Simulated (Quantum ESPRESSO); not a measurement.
# GaGe (F-43m) in Quantum ESPRESSO: settings compared, part 2 of 2

Quantum ESPRESSO 7.5. The steps go on from the part before.

**3. Band structure, r2SCAN**

pw.in

```
&CONTROL
  calculation = 'scf'
  prefix = 'pwscf'
  outdir = './tmp'
  pseudo_dir = './pseudo'
  tprnfor = .true.
  tstress = .true.
  disk_io = 'low'
/
&SYSTEM
  ibrav = 0
  nat = 2
  ntyp = 2
  ecutwfc = 88
  nbnd = 21
  input_dft = 'r2scan'
  occupations = 'smearing'
  smearing = 'fd'
  degauss = 0.00367493
  nosym = .true.
/
&ELECTRONS
  conv_thr = 1d-08
  electron_maxstep = 120
  mixing_beta = 0.5
/
ATOMIC_SPECIES
Ge    72.6300 Ge_ONCV_PBE-1.2.upf
Ga    69.7230 Ga_ONCV_PBE-1.2.upf
CELL_PARAMETERS angstrom
   0.0000000000    2.8978440000    2.8978440000
   2.8978440000    0.0000000000    2.8978440000
   2.8978440000    2.8978440000    0.0000000000
ATOMIC_POSITIONS crystal
Ge     0.0000000000    0.0000000000    0.0000000000
Ga     0.2500000000    0.2500000000    0.2500000000
K_POINTS automatic
6 6 6 0 0 0
```

bands.in

```
&CONTROL
  calculation = 'bands'
  prefix = 'pwscf'
  outdir = './tmp'
  pseudo_dir = './pseudo'
  disk_io = 'low'
  verbosity = 'high'
/
&SYSTEM
  ibrav = 0
  nat = 2
  ntyp = 2
  ecutwfc = 88
  nbnd = 21
  input_dft = 'r2scan'
  occupations = 'smearing'
  smearing = 'fd'
  degauss = 0.00367493
  nosym = .true.
/
&ELECTRONS
  conv_thr = 1d-08
  electron_maxstep = 120
  mixing_beta = 0.5
  diago_full_acc = .true.
  startingwfc = 'random'
/
ATOMIC_SPECIES
Ge    72.6300 Ge_ONCV_PBE-1.2.upf
Ga    69.7230 Ga_ONCV_PBE-1.2.upf
CELL_PARAMETERS angstrom
   0.0000000000    2.8978440000    2.8978440000
   2.8978440000    0.0000000000    2.8978440000
   2.8978440000    2.8978440000    0.0000000000
ATOMIC_POSITIONS crystal
Ge     0.0000000000    0.0000000000    0.0000000000
Ga     0.2500000000    0.2500000000    0.2500000000
K_POINTS crystal
60
 0.0000000000  0.0000000000  0.0000000000 1
 0.0625000000  0.0000000000  0.0625000000 1
 0.1250000000  0.0000000000  0.1250000000 1
 0.1875000000  0.0000000000  0.1875000000 1
 0.2500000000  0.0000000000  0.2500000000 1
 0.3125000000  0.0000000000  0.3125000000 1
 0.3750000000  0.0000000000  0.3750000000 1
 0.4375000000  0.0000000000  0.4375000000 1
 0.5000000000  0.0000000000  0.5000000000 1
 0.5000000000  0.0625000000  0.5625000000 1
 0.5000000000  0.1250000000  0.6250000000 1
 0.5000000000  0.1875000000  0.6875000000 1
 0.5000000000  0.2500000000  0.7500000000 1
 0.4375000000  0.3125000000  0.7500000000 1
 0.3750000000  0.3750000000  0.7500000000 1
 0.3375000000  0.3375000000  0.6750000000 1
 0.3000000000  0.3000000000  0.6000000000 1
 0.2625000000  0.2625000000  0.5250000000 1
 0.2250000000  0.2250000000  0.4500000000 1
 0.1875000000  0.1875000000  0.3750000000 1
 0.1500000000  0.1500000000  0.3000000000 1
 0.1125000000  0.1125000000  0.2250000000 1
 0.0750000000  0.0750000000  0.1500000000 1
 0.0375000000  0.0375000000  0.0750000000 1
 0.0000000000  0.0000000000  0.0000000000 1
 0.0625000000  0.0625000000  0.0625000000 1
 0.1250000000  0.1250000000  0.1250000000 1
 0.1875000000  0.1875000000  0.1875000000 1
 0.2500000000  0.2500000000  0.2500000000 1
 0.3125000000  0.3125000000  0.3125000000 1
 0.3750000000  0.3750000000  0.3750000000 1
 0.4375000000  0.4375000000  0.4375000000 1
 0.5000000000  0.5000000000  0.5000000000 1
 0.5250000000  0.4500000000  0.5250000000 1
 0.5500000000  0.4000000000  0.5500000000 1
 0.5750000000  0.3500000000  0.5750000000 1
 0.6000000000  0.3000000000  0.6000000000 1
 0.6250000000  0.2500000000  0.6250000000 1
 0.5833333333  0.2500000000  0.6666666667 1
 0.5416666667  0.2500000000  0.7083333333 1
 0.5000000000  0.2500000000  0.7500000000 1
 0.5000000000  0.2857142857  0.7142857143 1
 0.5000000000  0.3214285714  0.6785714286 1
 0.5000000000  0.3571428571  0.6428571429 1
 0.5000000000  0.3928571429  0.6071428571 1
 0.5000000000  0.4285714286  0.5714285714 1
 0.5000000000  0.4642857143  0.5357142857 1
 0.5000000000  0.5000000000  0.5000000000 1
 0.4821428571  0.4821428571  0.5357142857 1
 0.4642857143  0.4642857143  0.5714285714 1
 0.4464285714  0.4464285714  0.6071428571 1
 0.4285714286  0.4285714286  0.6428571429 1
 0.4107142857  0.4107142857  0.6785714286 1
 0.3928571429  0.3928571429  0.7142857143 1
 0.3750000000  0.3750000000  0.7500000000 1
 0.6250000000  0.2500000000  0.6250000000 1
 0.5937500000  0.1875000000  0.5937500000 1
 0.5625000000  0.1250000000  0.5625000000 1
 0.5312500000  0.0625000000  0.5312500000 1
 0.5000000000  0.0000000000  0.5000000000 1
```

Potentials or basis: SG15 PBE 1.2.

Command:

```
$ OMP_NUM_THREADS=1 mpirun -n 2 pw.x -nk 2 -in pw.in > pw.out
$ OMP_NUM_THREADS=1 mpirun -n 2 pw.x -nk 2 -in bands.in > bands.out
```

Wall time 8.5 min (2 MPI ranks of Arm Neoverse V1, shared host); peak memory 0.36 GiB.

It converged, with:

```yaml
Free_energy: -3683.8304 eV
Pressure: -4.3 GPa
Band_gap_on_the_k_mesh: none (metal or under the smearing width)
```

Levels at the corners of the path, in eV from the Fermi level:
```tsv
point	band 12	band 13	band 14	band 15	band 16	band 17
Γ	1.87	1.87	1.87	2.19	4.79	4.79
X	-5.97	-1.20	-1.20	2.82	2.92	11.69
W	-5.82	-2.06	-1.95	6.24	6.44	6.63
K	-5.75	-2.44	-0.75	3.28	6.14	9.33
Γ	1.87	1.87	1.87	2.19	4.79	4.79
L	-5.47	0.49	0.49	2.37	5.91	5.91
U	-5.75	-2.44	-0.75	3.28	6.14	9.33
W	-5.82	-2.06	-1.95	6.24	6.44	6.63
L	-5.47	0.49	0.49	2.37	5.91	5.91
K	-5.75	-2.44	-0.75	3.28	6.14	9.33
U	-5.75	-2.44	-0.75	3.28	6.14	9.33
X	-5.97	-1.20	-1.20	2.82	2.92	11.69
```

Caveat: the k mesh is coarse; the potentials were made for another functional, which shifts forces and pressure.

**4. Single point, r2SCAN, 22.87 Å³/atom**

pw.in, as its differences from that of step 3:

```diff
@@ -7,3 +7,3 @@
   tstress = .true.
-  disk_io = 'low'
+  disk_io = 'nowf'
 /
@@ -20,2 +20,5 @@
   nosym = .true.
+  nr1 = 48
+  nr2 = 48
+  nr3 = 48
 /
@@ -30,5 +33,5 @@
 CELL_PARAMETERS angstrom
-   0.0000000000    2.8978440000    2.8978440000
-   2.8978440000    0.0000000000    2.8978440000
-   2.8978440000    2.8978440000    0.0000000000
+   0.0000000000    2.8386877276    2.8386877276
+   2.8386877276    0.0000000000    2.8386877276
+   2.8386877276    2.8386877276    0.0000000000
 ATOMIC_POSITIONS crystal
```

Command:

```
$ OMP_NUM_THREADS=1 mpirun -n 2 pw.x -nk 2 -in pw.in > pw.out
```

It took 5.7 min on 2 MPI ranks of Arm Neoverse V1, shared host; peak memory 0.36 GiB.

The run converged. Its results:

```yaml
Free_energy: -3683.8795 eV
Pressure: -0.9 GPa
Band_gap_on_the_k_mesh: none (metal or under the smearing width)
```

Caveat: the k mesh is coarse; the potentials were made for another functional, which shifts forces and pressure.

**5. Single point, r2SCAN, 23.36 Å³/atom**

pw.in, as its differences from that of step 4:

```diff
@@ -33,5 +33,5 @@
 CELL_PARAMETERS angstrom
-   0.0000000000    2.8386877276    2.8386877276
-   2.8386877276    0.0000000000    2.8386877276
-   2.8386877276    2.8386877276    0.0000000000
+   0.0000000000    2.8586791449    2.8586791449
+   2.8586791449    0.0000000000    2.8586791449
+   2.8586791449    2.8586791449    0.0000000000
 ATOMIC_POSITIONS crystal
```

Command:

```
$ OMP_NUM_THREADS=1 mpirun -n 2 pw.x -nk 2 -in pw.in > pw.out
```

Run time: 6 min. Hardware: 2 MPI ranks of Arm Neoverse V1, shared host; peak memory 0.36 GiB.

The run converged. Its results:

```yaml
Free_energy: -3683.8702 eV
Pressure: -2.2 GPa
Band_gap_on_the_k_mesh: none (metal or under the smearing width)
```

Caveat: the k mesh is coarse; the potentials were made for another functional, which shifts forces and pressure.

**6. Single point, r2SCAN, 23.85 Å³/atom**

pw.in, as its differences from that of step 5:

```diff
@@ -33,5 +33,5 @@
 CELL_PARAMETERS angstrom
-   0.0000000000    2.8586791449    2.8586791449
-   2.8586791449    0.0000000000    2.8586791449
-   2.8586791449    2.8586791449    0.0000000000
+   0.0000000000    2.8783947965    2.8783947965
+   2.8783947965    0.0000000000    2.8783947965
+   2.8783947965    2.8783947965    0.0000000000
 ATOMIC_POSITIONS crystal
```

Potentials or basis: SG15 PBE 1.2.

Command:

```
$ OMP_NUM_THREADS=1 mpirun -n 2 pw.x -nk 2 -in pw.in > pw.out
```

Run time: 5.7 min. Hardware: 2 MPI ranks of Arm Neoverse V1, shared host; peak memory 0.36 GiB.

The run converged. Its results:

```yaml
Free_energy: -3683.8535 eV
Pressure: -3.3 GPa
Band_gap_on_the_k_mesh: none (metal or under the smearing width)
```

Caveat: the k mesh is coarse; the potentials were made for another functional, which shifts forces and pressure.

**7. Single point, r2SCAN, 24.33 Å³/atom**

pw.in, as its differences from that of step 6:

```diff
@@ -33,5 +33,5 @@
 CELL_PARAMETERS angstrom
-   0.0000000000    2.8783947965    2.8783947965
-   2.8783947965    0.0000000000    2.8783947965
-   2.8783947965    2.8783947965    0.0000000000
+   0.0000000000    2.8978440000    2.8978440000
+   2.8978440000    0.0000000000    2.8978440000
+   2.8978440000    2.8978440000    0.0000000000
 ATOMIC_POSITIONS crystal
```

Command:

```
$ OMP_NUM_THREADS=1 mpirun -n 2 pw.x -nk 2 -in pw.in > pw.out
```

Run time: 5.8 min. Hardware: 2 MPI ranks of Arm Neoverse V1, shared host; peak memory 0.36 GiB.

The run converged. Its results:

```
Free energy            : -3683.8304 eV
Pressure               : -4.3 GPa
Band gap on the k mesh : none (metal or under the smearing width)
```

Caveat: the k mesh is coarse; the potentials were made for another functional, which shifts forces and pressure.

**8. Single point, r2SCAN, 24.82 Å³/atom**

pw.in, as its differences from that of step 7:

```diff
@@ -33,5 +33,5 @@
 CELL_PARAMETERS angstrom
-   0.0000000000    2.8978440000    2.8978440000
-   2.8978440000    0.0000000000    2.8978440000
-   2.8978440000    2.8978440000    0.0000000000
+   0.0000000000    2.9170355792    2.9170355792
+   2.9170355792    0.0000000000    2.9170355792
+   2.9170355792    2.9170355792    0.0000000000
 ATOMIC_POSITIONS crystal
```

Command:

```
$ OMP_NUM_THREADS=1 mpirun -n 2 pw.x -nk 2 -in pw.in > pw.out
```

Wall time 6.3 min (2 MPI ranks of Arm Neoverse V1, shared host); peak memory 0.38 GiB.

Results (log left out):

```
Free energy            : -3683.8015 eV
Pressure               : -5.2 GPa
Band gap on the k mesh : none (metal or under the smearing width)
```

Caveat: the k mesh is coarse; the potentials were made for another functional, which shifts forces and pressure.

**9. Single point, r2SCAN, 25.31 Å³/atom**

pw.in, as its differences from that of step 8:

```diff
@@ -33,5 +33,5 @@
 CELL_PARAMETERS angstrom
-   0.0000000000    2.9170355792    2.9170355792
-   2.9170355792    0.0000000000    2.9170355792
-   2.9170355792    2.9170355792    0.0000000000
+   0.0000000000    2.9359778994    2.9359778994
+   2.9359778994    0.0000000000    2.9359778994
+   2.9359778994    2.9359778994    0.0000000000
 ATOMIC_POSITIONS crystal
```

Potentials or basis: SG15 PBE 1.2.

Command:

```
$ OMP_NUM_THREADS=1 mpirun -n 2 pw.x -nk 2 -in pw.in > pw.out
```

Run time: 6.6 min. Hardware: 2 MPI ranks of Arm Neoverse V1, shared host; peak memory 0.38 GiB.

It converged, with:

```
Free energy            : -3683.7677 eV
Pressure               : -5.9 GPa
Band gap on the k mesh : none (metal or under the smearing width)
```

Caveat: the k mesh is coarse; the potentials were made for another functional, which shifts forces and pressure.

**10. Single point, r2SCAN, 25.79 Å³/atom**

pw.in, as its differences from that of step 9:

```diff
@@ -33,5 +33,5 @@
 CELL_PARAMETERS angstrom
-   0.0000000000    2.9359778994    2.9359778994
-   2.9359778994    0.0000000000    2.9359778994
-   2.9359778994    2.9359778994    0.0000000000
+   0.0000000000    2.9546788998    2.9546788998
+   2.9546788998    0.0000000000    2.9546788998
+   2.9546788998    2.9546788998    0.0000000000
 ATOMIC_POSITIONS crystal
```

Command:

```
$ OMP_NUM_THREADS=1 mpirun -n 2 pw.x -nk 2 -in pw.in > pw.out
```

Run time: 6 min. Hardware: 2 MPI ranks of Arm Neoverse V1, shared host; peak memory 0.38 GiB.

It converged, with:

```yaml
Free_energy: -3683.7297 eV
Pressure: -6.6 GPa
Band_gap_on_the_k_mesh: none (metal or under the smearing width)
```

Caveat: the k mesh is coarse; the potentials were made for another functional, which shifts forces and pressure.

**11. Equation of state, r2SCAN**

No new run: the results of the series are fitted here.

Results:

```
Equilibrium volume : 22.59 Å³/atom (rough: see the caveat)
Bulk modulus       : 70 GPa (rough)
```

Energy against volume, from the lowest point:
```csv
volume (Å³/atom),energy (meV/atom)
22.875,0.00
23.361,4.66
23.848,12.99
24.335,24.57
24.821,39.01
25.308,55.90
25.795,74.92
```

Caveat: the potentials were made for another functional, which shifts forces and pressure; the minimum lies near or beyond the end of the volumes run.

**12. Summary**

| task | level | potentials or basis | k mesh | cutoff (eV) | form of the LDA correlation | SCF threshold | symmetry | gap on the mesh (eV) | pressure (GPa) |
| --- | --- | --- | --- | --- | --- | --- | --- | --- | --- |
| band structure | LDA | GBRV 1.5 LDA | 8 × 8 × 8 | 762 | PZ81 | 4e-10 Ry | - | none | -4.1 |
| band structure | r2SCAN | SG15 PBE 1.2 | 6 × 6 × 6 | 1197 | - | 1e-08 Ry | off | none | -4.3 |
| equation of state | r2SCAN | SG15 PBE 1.2 | 6 × 6 × 6 | 1197 | - | 1e-08 Ry | off | - | - |

Alike in all rows: no spin polarisation; cell as given; smearing fermi-dirac 0.05 eV.

Caveats: the potentials were made for another functional, which shifts forces and pressure (some runs); the minimum lies near or beyond the end of the volumes run (some runs).

Total energies depend on the potentials used, so only differences within one code and one set of settings carry meaning.
